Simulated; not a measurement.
# CoNiO2 (P4/mmm): equation of state

Aim: energy against volume of CoNiO2 in PBEsol, for its equilibrium volume and stiffness.

Everything below comes from runs of the program. Logs are shortened: lines on timing, memory, paths and dates and some standing lists are left out, and cuts for length are marked.

### 1 Starting point

It takes space group P4/mmm (No. 123, tetragonal). Conventional cell: a = 3.014 Å, b = 3.014 Å, c = 4.222 Å, α = 90.00°, β = 90.00°, γ = 90.00°. Ni (site symmetry 4/mmm) is surrounded by 6 O at 2.11 to 2.13 Å. Co (site symmetry 4/mmm) is surrounded by 6 O at 2.11 to 2.13 Å. O (site symmetry 4/mmm) is surrounded by 2 Ni at 2.11 Å and 4 Co at 2.13 Å. O (site symmetry 4/mmm) has 2 Co at 2.11 Å and 4 Ni at 2.13 Å as nearest neighbours.

The cell comes from a database or a generator and needn't be the stable form of this composition.

### 2 Equation of state, PBEsol, collinear spin, ferromagnetic start

Potentials or basis: all-electron LAPW, scalar-relativistic.

This step only gathers the single runs of the series.

Results:

```yaml
Equilibrium_volume: "8.55 Å³/atom (rough: see the caveat)"
Bulk_modulus_at_fixed_shape_and_positions: 62 GPa (rough)
```

Energy against volume, from the lowest point:
| volume (Å³/atom) | energy (meV/atom) |
| --- | --- |
| 9.016 | 0.00 |
| 9.207 | 7.18 |
| 9.399 | 16.15 |
| 9.591 | 28.61 |
| 9.783 | 44.43 |
| 9.975 | 63.28 |
| 10.167 | 84.77 |

Caveat: the fit is doubtful: noisy points or a state that changes with volume; the minimum lies near or beyond the end of the volumes run; the cell was scaled at fixed shape and fractional positions, which overstates the stiffness of a crystal with free parameters, most of all of layers and chains.

The PBEsol equation of state behind this (4 atoms in its input) took 7.2 min of wall time on 4 threads of Intel Xeon Platinum 8375C (Ice Lake). The host was shared, and the program was a development build.
